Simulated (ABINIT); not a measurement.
# TaF3 (Pm-3m) in ABINIT: a series of runs

One crystal, TaF3, is run at these levels: BLYP, AM05; tasks: band structure.

Program: ABINIT 10.8.3 (patched build). These are calculated values, not measurements. Logs are shortened: lines on timing, memory, paths and dates and some standing lists are left out, and cuts for length are marked. The log counts tension as positive stress, the text compression.

## 1. The structure

It takes space group Pm-3m (No. 221, cubic). The conventional cell has a = 3.901 Å, b = 3.901 Å, c = 3.901 Å, α = 90.00°, β = 90.00°, γ = 90.00°. Ta (site symmetry m-3m) is surrounded by 6 F at 1.95 Å. Around F (site symmetry 4/mmm) lie 2 Ta at 1.95 Å.

## 2. Band structure, BLYP

run.abi

```
ndtset 2

pp_dirpath "./"
pseudos "Ta.GGA_PBE-JTH.xml, F.GGA_PBE-JTH.xml"

acell 3*1.0 Angstrom
rprim
     3.9012000000     0.0000000000     0.0000000000
     0.0000000000     3.9012000000     0.0000000000
     0.0000000000     0.0000000000     3.9012000000
ntypat 2
znucl 73 9
natom 4
typat 1 2 2 2
xred
     0.0000000000     0.0000000000     0.0000000000
     0.0000000000     0.0000000000     0.5000000000
     0.0000000000     0.5000000000     0.0000000000
     0.5000000000     0.0000000000     0.0000000000

ecut 28.0
pawecutdg 50.0
pawxcdev 0

ixc -106131

occopt 3
tsmear 0.05 eV

nstep 100

iomode 3
prtwf 0
prteig 0
prtebands 0
enunit 1
prtden1 1

kptopt1 1
ngkpt1 7 7 7
nshiftk1 1
shiftk1 0.0 0.0 0.0
nband1 21
tolvrs1 1.0e-9

iscf2 -2
getden2 1
nband2 27
nbdbuf2 4
tolwfr2 1.0e-11
kptopt2 -5
ndivsm2 8
prteig2 1
kptbounds2
     0.0000000000     0.0000000000     0.0000000000
     0.0000000000     0.5000000000     0.0000000000
     0.5000000000     0.5000000000     0.0000000000
     0.0000000000     0.0000000000     0.0000000000
     0.5000000000     0.5000000000     0.5000000000
     0.0000000000     0.5000000000     0.0000000000
```

Potentials or basis: JTH PAW PBE v2.0.

Run with:

```
$ abinit run.abi > log 2>&1
```

run.abo:

```text
.Version 10.8.3 of ABINIT
 DATASET    1 : space group Pm -3 m (#221); Bravais cP (primitive cubic)
================================================================================
 Values of the parameters that define the memory need for DATASET  1.
     intxc =       0    ionmov =       0      iscf =      17    lmnmax =      18
     lnmax =       6     mgfft =      36  mpssoang =       3    mqgrid =    3001
     natom =       4  nloc_mem =       2    nspden =       1   nspinor =       1
    nsppol =       1      nsym =      48    n1xccc =       1    ntypat =       2
    occopt =       3   xclevel =       2
       mpw =        2857          nfft =       46656          nkpt =          20
 PAW method is used; the additional fine FFT grid is defined by:
   mgfftf=        48    nfftf =    110592
================================================================================
================================================================================

 DATASET    2 : space group Pm -3 m (#221); Bravais cP (primitive cubic)
================================================================================
 Values of the parameters that define the memory need for DATASET  2.
     intxc =       0    ionmov =       0      iscf =      -2    lmnmax =      18
     lnmax =       6     mgfft =      36  mpssoang =       3    mqgrid =    3001
     natom =       4  nloc_mem =       2    nspden =       1   nspinor =       1
    nsppol =       1      nsym =      48    n1xccc =       1    ntypat =       2
    occopt =       3   xclevel =       2
       mpw =        2857          nfft =       46656          nkpt =          53
 PAW method is used; the additional fine FFT grid is defined by:
   mgfftf=        48    nfftf =    110592
================================================================================
================================================================================

--------------------------------------------------------------------------------
------------- Echo of variables that govern the present computation ------------
--------------------------------------------------------------------------------
 -outvars: echo values of preprocessed input variables --------
            acell      1.8897261259E+00  1.8897261259E+00  1.8897261259E+00 Bohr
              amu      1.80947900E+02  1.89984032E+01
             ecut      2.80000000E+01 Hartree
           enunit           1
           getden1          0
           getden2          1
             iscf1         17
             iscf2         -2
                       outvar_i_n : Printing only first  50 k-points.
              ixc     -106131
           jdtset        1    2
                       outvar_i_n : Printing only first  50 k-points.
           kptopt1          1
           kptopt2         -5
         kptrlatt        7    0    0      0    7    0      0    0    7
          kptrlen1     5.16053969E+01
          kptrlen2     3.00000000E+01
            natom           4
            nband1         21
            nband2         27
           nbdbuf1          0
           nbdbuf2          4
           ndtset           2
           ndivsm1          0
           ndivsm2          8
            ngfft          36      36      36
          ngfftdg          48      48      48
             nkpt1         20
             nkpt2         53
            nstep         100
             nsym          48
           ntypat           2
           occopt           3
        pawecutdg      5.00000000E+01 Hartree
         pawxcdev           0
        prtebands           0
           prteig1          0
           prteig2          1
            prtwf           0
            rprim      3.9012000000E+00  0.0000000000E+00  0.0000000000E+00
                       0.0000000000E+00  3.9012000000E+00  0.0000000000E+00
                       0.0000000000E+00  0.0000000000E+00  3.9012000000E+00
           shiftk1     0.00000000E+00  0.00000000E+00  0.00000000E+00
           shiftk2     5.00000000E-01  5.00000000E-01  5.00000000E-01
          spgroup         221
           tolvrs1     1.00000000E-09
           tolvrs2     0.00000000E+00
           tolwfr1     0.00000000E+00
[... 292 lines left out ...]
  1.0299E-01  1.2784E-01  2.4507E-01  2.4507E-01  4.5965E-01  4.5965E-01
  4.8053E-01  4.9097E-01  4.9097E-01
 Non-SCF case, kpt    2 (  0.00000  0.06250  0.00000), residuals and eigenvalues=
[... 505 lines left out ...]
 -8.6789E-01 -3.1795E-01 -2.2935E-01 -2.2557E-01 -2.2179E-01 -2.2134E-01
 -2.1344E-01 -1.9783E-01 -1.9569E-01 -1.9389E-01  1.0856E-01  1.6188E-01
  1.6206E-01  2.3224E-01  2.3481E-01  2.5320E-01  3.7646E-01  4.9505E-01
  5.2276E-01  5.4493E-01  5.5229E-01
 Non-SCF case, kpt   53 (  0.00000  0.50000  0.00000), residuals and eigenvalues=
  9.17E-12  5.63E-12  4.81E-12  6.50E-12  4.47E-12  9.29E-12  5.78E-12  6.50E-12
  5.61E-12  8.61E-12  3.59E-12  2.77E-12  3.89E-12  3.26E-12  5.38E-12  5.30E-12
  2.74E-12  3.80E-12  7.12E-12  3.20E-12  8.94E-12  3.28E-12  4.55E-12  6.01E-08
  3.30E-05  4.74E-06  9.67E-05
 -2.4364E+00 -1.2297E+00 -1.2159E+00 -1.2159E+00 -9.1569E-01 -9.0825E-01
 -8.6790E-01 -3.1797E-01 -2.2330E-01 -2.2330E-01 -2.1990E-01 -2.1990E-01
 -2.1954E-01 -1.9969E-01 -1.9334E-01 -1.9334E-01  1.0624E-01  1.6106E-01
  1.6106E-01  2.2938E-01  2.3346E-01  2.4968E-01  3.7565E-01  4.9896E-01
  5.3109E-01  5.5572E-01  5.5821E-01

--- !ResultsGS
iteration_state: {dtset: 2, }
comment   : Summary of ground state results
lattice_vectors:
- [  7.3721996,   0.0000000,   0.0000000, ]
- [  0.0000000,   7.3721996,   0.0000000, ]
- [  0.0000000,   0.0000000,   7.3721996, ]
lattice_lengths: [   7.37220,    7.37220,    7.37220, ]
lattice_angles: [ 90.000,  90.000,  90.000, ] # degrees, (23, 13, 12)
lattice_volume:   4.0067408E+02
convergence: {deltae:  0.000E+00, res2:  0.000E+00, residm:  9.998E-12, diffor:  0.000E+00, }
etotal    :  -1.32233220E+02
entropy   :   0.00000000E+00
fermie    :   1.47657765E-01
cartesian_stress_tensor: null
pressure_GPa: null
xred      :
- [  0.0000E+00,   0.0000E+00,   0.0000E+00, Ta]
- [  0.0000E+00,   0.0000E+00,   5.0000E-01,  F]
- [  0.0000E+00,   5.0000E-01,   0.0000E+00,  F]
- [  5.0000E-01,   0.0000E+00,   0.0000E+00,  F]
cartesian_forces: null
force_length_stats: {min: null, max: null, mean: null, }
...

 Integrated electronic density in atomic spheres:
 ------------------------------------------------
 Atom  Sphere_radius  Integrated_density
    1        2.41973         11.02165446
    2        1.40289          5.73842741
    3        1.40289          5.73842741
    4        1.40289          5.73842741

================================================================================

 ----iterations are completed or convergence reached----

 Mean square residual over all n,k,spin=   51.104E-13; max=  99.984E-13
 reduced coordinates (array xred) for    4 atoms
       0.000000000000      0.000000000000      0.000000000000
       0.000000000000      0.000000000000      0.500000000000
       0.000000000000      0.500000000000      0.000000000000
       0.500000000000      0.000000000000      0.000000000000

 cartesian coordinates (angstrom) at end:
    1      0.00000000000000     0.00000000000000     0.00000000000000
    2      0.00000000000000     0.00000000000000     1.95060000000000
    3      0.00000000000000     1.95060000000000     0.00000000000000
    4      1.95060000000000     0.00000000000000     0.00000000000000
 length scales=  1.889726125908  1.889726125908  1.889726125908 bohr
              =  1.000000000000  1.000000000000  1.000000000000 angstroms
 Eigenvalues (   eV  ) for nkpt=  53  k points:
 kpt#   1, nband= 27, wtk=  1.00000, kpt=  0.0000  0.0000  0.0000 (reduced coord)
 -66.30075  -33.09229  -33.09229  -33.09229  -25.02803  -24.72145  -24.72145   -6.20164
  -6.20164   -6.20164   -5.29649   -5.29649   -5.29649   -5.25763   -5.25763   -5.25763
   2.80247    2.80247    2.80247    3.47870    6.66869    6.66869   12.50769   12.50769
  13.07586   13.35996   13.35996
 kpt#   2, nband= 27, wtk=  1.00000, kpt=  0.0000  0.0625  0.0000 (reduced coord)
 -66.30068  -33.10756  -33.09207  -33.09207  -25.01215  -24.72113  -24.69284   -6.26475
  -6.19979   -6.19979   -5.33343   -5.31588   -5.31588   -5.30130   -5.26349   -5.26349
   2.80579    2.86214    2.86214    3.54043    6.67383    6.78234   12.06215   12.54227
  12.90890   13.37894   13.37895
 kpt#   3, nband= 27, wtk=  1.00000, kpt=  0.0000  0.1250  0.0000 (reduced coord)
 -66.30048  -33.15046  -33.09143  -33.09143  -24.97983  -24.72044  -24.59813   -6.47897
  -6.19520   -6.19520   -5.50380   -5.38517   -5.38517   -5.31684   -5.26702   -5.26702
   2.81521    3.03182    3.03182    3.71681    6.68824    7.08604   11.32757   12.64284
  12.98381   13.43784   13.43784
 kpt#   4, nband= 27, wtk=  1.00000, kpt=  0.0000  0.1875  0.0000 (reduced coord)
 -66.30019  -33.21312  -33.09048  -33.09048  -24.95336  -24.71935  -24.43272   -6.86453
[... 234 lines left out ...]
 -66.29864  -33.46098  -33.11788  -33.11734  -24.81724  -24.62957  -23.61577   -8.65008
  -6.44005   -6.28197   -6.18510   -6.15690   -5.60475   -5.50391   -5.29477   -5.26948
   3.13569    4.47144    4.48991    6.49931    6.54579    7.16628   10.30970   13.23784
  13.88931   13.95359   14.76641
 kpt#  52, nband= 27, wtk=  1.00000, kpt=  0.0455  0.5000  0.0455 (reduced coord)
 -66.29885  -33.46177  -33.09450  -33.09436  -24.89173  -24.69300  -23.61655   -8.65182
  -6.24083   -6.13797   -6.03518   -6.02297   -5.80811   -5.38312   -5.32486   -5.27604
   2.95403    4.40507    4.40989    6.31969    6.38963    6.88996   10.24405   13.47098
  14.22509   14.82831   15.02846
 kpt#  53, nband= 27, wtk=  1.00000, kpt=  0.0000  0.5000  0.0000 (reduced coord)
 -66.29892  -33.46204  -33.08643  -33.08643  -24.91719  -24.71465  -23.61680   -8.65231
  -6.07638   -6.07638   -5.98367   -5.98367   -5.97389   -5.43394   -5.26113   -5.26113
   2.89081    4.38261    4.38261    6.24169    6.35285    6.79422   10.22185   13.57749
  14.45179   15.12202   15.18966

== END DATASET(S) ==============================================================
================================================================================

 -outvars: echo values of variables after computation  --------
            acell      1.8897261259E+00  1.8897261259E+00  1.8897261259E+00 Bohr
           etotal1    -1.3223322027E+02
            fcart1    -0.0000000000E+00 -0.0000000000E+00 -0.0000000000E+00
                      -0.0000000000E+00 -0.0000000000E+00 -0.0000000000E+00
                      -0.0000000000E+00 -0.0000000000E+00 -0.0000000000E+00
                      -0.0000000000E+00 -0.0000000000E+00 -0.0000000000E+00
            rprim      3.9012000000E+00  0.0000000000E+00  0.0000000000E+00
                       0.0000000000E+00  3.9012000000E+00  0.0000000000E+00
                       0.0000000000E+00  0.0000000000E+00  3.9012000000E+00
           strten1    -9.5295616443E-04 -9.5295616443E-04 -9.5295616443E-04
                       0.0000000000E+00  0.0000000000E+00  0.0000000000E+00
           xangst      0.0000000000E+00  0.0000000000E+00  0.0000000000E+00
                       0.0000000000E+00  0.0000000000E+00  1.9506000000E+00
                       0.0000000000E+00  1.9506000000E+00  0.0000000000E+00
                       1.9506000000E+00  0.0000000000E+00  0.0000000000E+00
             xred      0.0000000000E+00  0.0000000000E+00  0.0000000000E+00
                       0.0000000000E+00  0.0000000000E+00  5.0000000000E-01
                       0.0000000000E+00  5.0000000000E-01  0.0000000000E+00
                       5.0000000000E-01  0.0000000000E+00  0.0000000000E+00
 Calculation completed.
```

It took 3 min on 1 thread of Arm Neoverse V1, shared host; peak memory 0.17 GiB.

Results:

```yaml
Free_energy: -3598.2492 eV
Pressure: 28.0 GPa
Band_gap_on_the_k_mesh: none (metal or under the smearing width)
```

Levels at the corners of the path, in eV from the Fermi level:
| point | band 13 | band 14 | band 15 | band 16 | band 17 | band 18 | band 19 | band 20 | band 21 | band 22 |
| --- | --- | --- | --- | --- | --- | --- | --- | --- | --- | --- |
| Γ | -9.31 | -9.28 | -9.28 | -9.28 | -1.22 | -1.22 | -1.22 | -0.54 | 2.65 | 2.65 |
| X | -9.99 | -9.45 | -9.28 | -9.28 | -1.13 | 0.36 | 0.36 | 2.22 | 2.33 | 2.78 |
| M | -9.78 | -9.69 | -9.69 | -8.65 | 0.47 | 0.47 | 1.47 | 3.35 | 4.86 | 5.00 |
| Γ | -9.31 | -9.28 | -9.28 | -9.28 | -1.22 | -1.22 | -1.22 | -0.54 | 2.65 | 2.65 |
| R | -11.39 | -8.65 | -8.65 | -8.65 | 1.75 | 1.75 | 1.75 | 3.66 | 7.45 | 7.45 |
| X | -9.99 | -9.45 | -9.28 | -9.28 | -1.13 | 0.36 | 0.36 | 2.22 | 2.33 | 2.78 |

Caveat: the pressure on the cell as given is tens of GPa; the PAW data sets were made with another functional, which shifts forces and pressure a little; spin-orbit coupling is left out, which moves the levels of the heavy elements; the atomic spheres overlap.

## 3. Band structure, AM05

Edit run.abi of step 2 so:

```diff
@@ -24,3 +24,3 @@
 
-ixc -106131
+ixc -120135
```

Potentials or basis: JTH PAW PBE v2.0.

Run with:

```
$ abinit run.abi > log 2>&1
```

run.abo:

```text
.Version 10.8.3 of ABINIT
 DATASET    1 : space group Pm -3 m (#221); Bravais cP (primitive cubic)
================================================================================
 Values of the parameters that define the memory need for DATASET  1.
     intxc =       0    ionmov =       0      iscf =      17    lmnmax =      18
     lnmax =       6     mgfft =      36  mpssoang =       3    mqgrid =    3001
     natom =       4  nloc_mem =       2    nspden =       1   nspinor =       1
    nsppol =       1      nsym =      48    n1xccc =       1    ntypat =       2
    occopt =       3   xclevel =       2
       mpw =        2857          nfft =       46656          nkpt =          20
 PAW method is used; the additional fine FFT grid is defined by:
   mgfftf=        48    nfftf =    110592
================================================================================
================================================================================

 DATASET    2 : space group Pm -3 m (#221); Bravais cP (primitive cubic)
================================================================================
[... 1189 lines left out ...]

 -outvars: echo values of variables after computation  --------
            acell      1.8897261259E+00  1.8897261259E+00  1.8897261259E+00 Bohr
           etotal1    -1.3195472131E+02
            fcart1    -0.0000000000E+00 -0.0000000000E+00 -0.0000000000E+00
                      -0.0000000000E+00 -0.0000000000E+00 -0.0000000000E+00
                      -0.0000000000E+00 -0.0000000000E+00 -0.0000000000E+00
                      -0.0000000000E+00 -0.0000000000E+00 -0.0000000000E+00
            rprim      3.9012000000E+00  0.0000000000E+00  0.0000000000E+00
                       0.0000000000E+00  3.9012000000E+00  0.0000000000E+00
                       0.0000000000E+00  0.0000000000E+00  3.9012000000E+00
           strten1    -6.9338300215E-04 -6.9338300215E-04 -6.9338300215E-04
                       0.0000000000E+00  0.0000000000E+00  0.0000000000E+00
           xangst      0.0000000000E+00  0.0000000000E+00  0.0000000000E+00
                       0.0000000000E+00  0.0000000000E+00  1.9506000000E+00
                       0.0000000000E+00  1.9506000000E+00  0.0000000000E+00
                       1.9506000000E+00  0.0000000000E+00  0.0000000000E+00
             xred      0.0000000000E+00  0.0000000000E+00  0.0000000000E+00
                       0.0000000000E+00  0.0000000000E+00  5.0000000000E-01
                       0.0000000000E+00  5.0000000000E-01  0.0000000000E+00
                       5.0000000000E-01  0.0000000000E+00  0.0000000000E+00
 Calculation completed.
```

Run time: 2.5 min. Hardware: 1 thread of Arm Neoverse V1, shared host; peak memory 0.17 GiB.

What came out:

```yaml
Free_energy: -3590.6709 eV
Pressure: 20.4 GPa
Band_gap_on_the_k_mesh: none (metal or under the smearing width)
```

Levels at the corners of the path, in eV from the Fermi level:
| point | band 15 | band 16 | band 17 | band 18 | band 19 | band 20 |
| --- | --- | --- | --- | --- | --- | --- |
| Γ | -9.18 | -9.18 | -1.26 | -1.26 | -1.26 | -0.29 |
| X | -9.19 | -9.19 | -1.18 | 0.37 | 0.37 | 2.33 |
| M | -9.60 | -8.55 | 0.48 | 0.48 | 1.55 | 3.30 |
| Γ | -9.18 | -9.18 | -1.26 | -1.26 | -1.26 | -0.29 |
| R | -8.55 | -8.55 | 1.80 | 1.80 | 1.80 | 3.99 |
| X | -9.19 | -9.19 | -1.18 | 0.37 | 0.37 | 2.33 |

Caveat: the PAW data sets were made with another functional, which shifts forces and pressure a little; spin-orbit coupling is left out, which moves the levels of the heavy elements; the atomic spheres overlap.

## 4. The reference run

An earlier run on the cell as given: functional PBEsol; potentials or basis PseudoDojo NC SR PBEsol v0.4.1 standard; cutoff 1143 eV; k mesh 7 × 7 × 7; occupations fermi-dirac, width 0.05 eV; no spin polarisation.

- Pressure: 19.2 GPa
- Band gap on the k mesh: none (metal or under the smearing width)
- Valence electrons inside the program's atomic spheres: Ta 9.44; F 7.23

## 5. The runs side by side

| task | level | potentials or basis | cutoff (eV) | fine-grid cutoff | gap on the mesh (eV) | pressure (GPa) |
| --- | --- | --- | --- | --- | --- | --- |
| band structure | BLYP | JTH PAW PBE v2.0 | 762 | 1360.57 eV | none | 28.0 |
| band structure | AM05 | JTH PAW PBE v2.0 | 762 | 1360.57 eV | none | 20.4 |
| single point | PBEsol | PseudoDojo NC SR PBEsol v0.4.1 standard | 1143 | - | none | 19.2 |

Alike in all rows: no spin polarisation; cell as given; k mesh 7 × 7 × 7; smearing fermi-dirac 0.05 eV.

Caveats: the PAW data sets were made with another functional, which shifts forces and pressure a little (some runs); spin-orbit coupling is left out, which moves the levels of the heavy elements (some runs); the atomic spheres overlap (some runs); the pressure on the cell as given is tens of GPa (some runs); so large a pressure means that the cell lies far from this level's equilibrium, or that cutoff or potentials fall short (some runs).

Total energies depend on the potentials used, so only differences within one code and one set of settings carry meaning.
